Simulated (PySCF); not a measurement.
**C4H4Se: a look at the electrons**

Aim: take C4H4Se and analyse its density (charges, bond critical points, surface potential), probe its ring current by NICS and treat its π system by CASSCF and NEVPT2.

Method: levels as typed in each script, gas phase, geometry from GFN2-xTB; program: PySCF 2.14.0.

## (1) Starting geometry

SMILES `c1cc[se]c1`, 9 atoms, charge 0, spin multiplicity 1.

Bond lengths: C1–C2 1.416 Å, C1–C5 1.357 Å, C1–H6 1.077 Å, C2–C3 1.357 Å, C2–H7 1.077 Å, C3–Se4 1.854 Å, C3–H8 1.075 Å, Se4–C5 1.854 Å, C5–H9 1.075 Å. Angles: C2–C1–C5 114.5°, C2–C1–H6 122.6°, C5–C1–H6 122.9°, C1–C2–C3 114.5°, C1–C2–H7 122.6°, C3–C2–H7 122.9°, C2–C3–Se4 112.2°, C2–C3–H8 126.8°, Se4–C3–H8 121.0°, C3–Se4–C5 86.6°, C1–C5–Se4 112.2°, C1–C5–H9 126.8°, Se4–C5–H9 121.0°.

Coordinates:

```xyz
9
charge 0, multiplicity 1
C     1.6739   -0.7081    0.0000
C     1.6739    0.7082    0.0000
C     0.4395    1.2708    0.0000
Se   -0.9101    0.0000    0.0000
C     0.4395   -1.2708    0.0000
H     2.5816   -1.2877    0.0000
H     2.5816    1.2878    0.0000
H     0.2099    2.3212    0.0000
H     0.2100   -2.3212    0.0000
```

## (2) Density, bond paths and surface potential (PBE0/def2-svp)

Contents of input.py:

```python
import numpy as np
from pyscf import gto, scf, dft
from pyscf.scf import atom_ks, atom_hf
from scipy.linalg import block_diag

def solve(mol, dm0=None, hcore=None):
    mf = (dft.UKS if mol.spin else dft.RKS)(mol, xc='pbe0')
    mf.grids.level = 3
    mf = mf.density_fit(auxbasis='def2-universal-jkfit')
    mf.conv_tol, mf.max_cycle = 1e-8, 80
    if hcore is not None:
        mf.get_hcore = lambda *args: hcore
    mf.kernel(dm0)
    if not mf.converged:
        mf = mf.newton().run(mf.mo_coeff, mf.mo_occ, max_cycle=30)
    assert mf.converged, 'SCF not converged'
    return mf

mol = gto.M(atom='''
C      1.67390    -0.70814     0.00000
C      1.67389     0.70816     0.00000
C      0.43945     1.27082     0.00000
Se    -0.91010     0.00000     0.00000
C      0.43948    -1.27082     0.00000
H      2.58162    -1.28775     0.00000
H      2.58159     1.28779     0.00000
H      0.20995     2.32119     0.00000
H      0.21000    -2.32120     0.00000
''', basis='def2-svp', charge=0, spin=0, verbose=4)
mf = solve(mol)
mf.analyze()
# spherically averaged free atoms, for the promolecule
atm = atom_ks.get_atm_nrks(mol, xc='pbe0')
pro = block_diag(*[(atm[a[0]][2] * atm[a[0]][3]) @ atm[a[0]][2].T for a in mol._atom])
np.savez('result.npz', e=mf.e_tot, c=mf.mo_coeff, occ=mf.mo_occ, eps=mf.mo_energy, pro=pro, dip=mf.dip_moment(verbose=0), s2=mf.spin_square()[0])
```

On the command line:

```bash
OMP_NUM_THREADS=1 python input.py
```

## (4) Ring currents (PBE/def2-svp)

Contents of input.py:

```python
import numpy as np
from pyscf import gto, scf, dft
from pyscf.prop import nmr
from pyscf.data import nist

def solve(mol, dm0=None, hcore=None):
    mf = (dft.UKS if mol.spin else dft.RKS)(mol, xc='pbe')
    mf.grids.level = 3
    mf.conv_tol, mf.max_cycle = 1e-8, 80
    if hcore is not None:
        mf.get_hcore = lambda *args: hcore
    mf.kernel(dm0)
    if not mf.converged:
        mf = mf.newton().run(mf.mo_coeff, mf.mo_occ, max_cycle=30)
    assert mf.converged, 'SCF not converged'
    return mf

mol = gto.M(atom='''
C      1.67390    -0.70814     0.00000
C      1.67389     0.70816     0.00000
C      0.43945     1.27082     0.00000
Se    -0.91010     0.00000     0.00000
C      0.43948    -1.27082     0.00000
H      2.58162    -1.28775     0.00000
H      2.58159     1.28779     0.00000
H      0.20995     2.32119     0.00000
H      0.21000    -2.32120     0.00000
''', basis='def2-svp', charge=0, spin=0, verbose=4)
mf = solve(mol)
vxc = nmr.rks.get_vxc_giao  # smaller grid blocks
nmr.rks.get_vxc_giao = lambda *a, **k: vxc(*a, **{**k, 'max_memory': 300})
calc = nmr.RKS(mf)
calc.cphf = True
nuclei = calc.kernel()
mo1 = calc.mo10
# ring centres and points 1 angstrom above and below them
points = np.array([
    [0.6633, 0.0000, 0.0000],
    [0.6633, 0.0000, 1.0000],
    [0.6633, 0.0000, -1.0000],
]) / nist.BOHR
mol.atom_coord = lambda i, unit='Bohr': points[i]
idx = range(len(points))
sigma = (calc.dia(shielding_nuc=idx) + calc.para(mo10=mo1, shielding_nuc=idx)[0]) * nist.ALPHA**2 * 1e6
for p, t in zip(points, sigma):
    print('NICS at %8.4f %8.4f %8.4f  %8.2f ppm' % (*(p * nist.BOHR), -t.trace() / 3))
occ = mf.mo_coeff[:, mf.mo_occ > 0]
dm1 = np.array([mf.mo_coeff @ (2 * x) @ occ.T for x in mo1])
np.savez('result.npz', sigma=sigma, nuclei=nuclei, dm0=mf.make_rdm1(), dm1=dm1, e=mf.e_tot, eps=mf.mo_energy, occ=mf.mo_occ)
```

## (6) The π active space (6-311g**)

Contents of input.py:

```python
import numpy as np
from pyscf import gto, scf, dft, mcscf, mrpt
from pyscf.mcscf import avas

def solve(mol, dm0=None, hcore=None):
    mf = scf.ROHF(mol) if mol.spin else scf.RHF(mol)
    mf = mf.density_fit(auxbasis='def2-universal-jkfit')
    mf.conv_tol, mf.max_cycle = 1e-8, 80
    if hcore is not None:
        mf.get_hcore = lambda *args: hcore
    mf.kernel(dm0)
    if not mf.converged:
        mf = mf.newton().run(mf.mo_coeff, mf.mo_occ, max_cycle=30)
    assert mf.converged, 'SCF not converged'
    return mf

mol = gto.M(atom='''
C      1.67390    -0.70814     0.00000
C      1.67389     0.70816     0.00000
C      0.43945     1.27082     0.00000
Se    -0.91010     0.00000     0.00000
C      0.43948    -1.27082     0.00000
H      2.58162    -1.28775     0.00000
H      2.58159     1.28779     0.00000
H      0.20995     2.32119     0.00000
H      0.21000    -2.32120     0.00000
''', basis='6-311g**', charge=0, spin=0, verbose=4)
mf = solve(mol)
ncas, nel, orbs = avas.avas(mf, ['C 2pz', 'Se 4pz'], threshold=0.5, openshell_option=3)
print('active space', nel, ncas)
assert 2 <= ncas <= 10, 'active space too large or empty'
mc = mcscf.CASSCF(mf, ncas, nel)
mc.natorb, mc.max_cycle_macro = True, 60
mc.fix_spin_(ss=mol.spin / 2 * (mol.spin / 2 + 1))
mc.kernel(orbs)
occ = mc.mo_occ[mc.ncore:mc.ncore + ncas]
print('natural occupations', occ.round(4))
e2 = mrpt.NEVPT(mc).kernel()
out = dict(c=mc.mo_coeff[:, mc.ncore:mc.ncore + ncas], occ=occ, e=mc.e_tot, e2=e2, ehf=mf.e_tot, ok=mc.converged, nel=nel, w0=abs(mc.ci).max() ** 2, dm=mc.make_rdm1())
# the other spin state at the same geometry
other = mol.copy().set(spin=2).build()
mo = scf.ROHF(other).density_fit(auxbasis='def2-universal-jkfit').run()
na = (nel + other.spin) // 2
m2 = mcscf.CASSCF(mo, ncas, (na, nel - na))
m2.natorb = True
m2.fix_spin_(ss=other.spin / 2 * (other.spin / 2 + 1))
m2.kernel(mc.mo_coeff)
e2o = mrpt.NEVPT(m2).kernel()
print('other state above this one / eV: CASSCF', (m2.e_tot - mc.e_tot) * 27.211386, 'NEVPT2', (m2.e_tot + e2o - mc.e_tot - e2) * 27.211386)
np.savez('result.npz', eo=m2.e_tot, e2o=e2o, oko=m2.converged, occo=m2.mo_occ[mc.ncore:mc.ncore + ncas], co=m2.mo_coeff[:, mc.ncore:mc.ncore + ncas], **out)
```

(Steps that only read results are left out.)

Before running it: what results should come out? Wanted: dipole moment; HOMO, LUMO; NICS(1)zz, 5-membered ring C1/C2/C3/Se4/C5; triplet less singlet, CASSCF and NEVPT2; weight of the leading determinant.

**Answer**, as computed:

| quantity | value |
| --- | --- |
| dipole moment (PBE0/def2-svp) | 0.28 D |
| HOMO, LUMO (PBE0/def2-svp) | -6.82, -0.45 eV |
| NICS(1)zz, 5-membered ring C1/C2/C3/Se4/C5 (PBE/def2-svp) | -25.8 ppm |
| triplet less singlet, CASSCF and NEVPT2 (6-311g**) | +3.60 and +3.98 eV |
| weight of the leading determinant | 0.92 |

In words: At PBE0/def2-svp: The highest Hirshfeld charge is on Se4 (+0.13 e), the lowest on C3 and C5 (−0.10 e). A measured dipole moment of C4H4Se is 0.398 D (NIST CCCBDB Release 22 (SRD 101), experimental dipoles); the calculated 0.28 D misses it by -0.12 D. The geometry is from GFN2-xTB, and vibration is left out. The 5-membered ring C1/C2/C3/Se4/C5 is strongly diatropic (aromatic). The geometry was not optimised at these levels.

**Sources of the measured values.**

NIST CCCBDB Release 22 (SRD 101), experimental dipoles reports, for the gas of C4H4Se: dipole moment 0.398 D.

Cost: 3 timed runs behind this (inputs of 9 atoms) took 13 s to 6.2 min of wall time each, on one thread of Arm Neoverse V1. The hosts were shared with other jobs, which can slow a run.
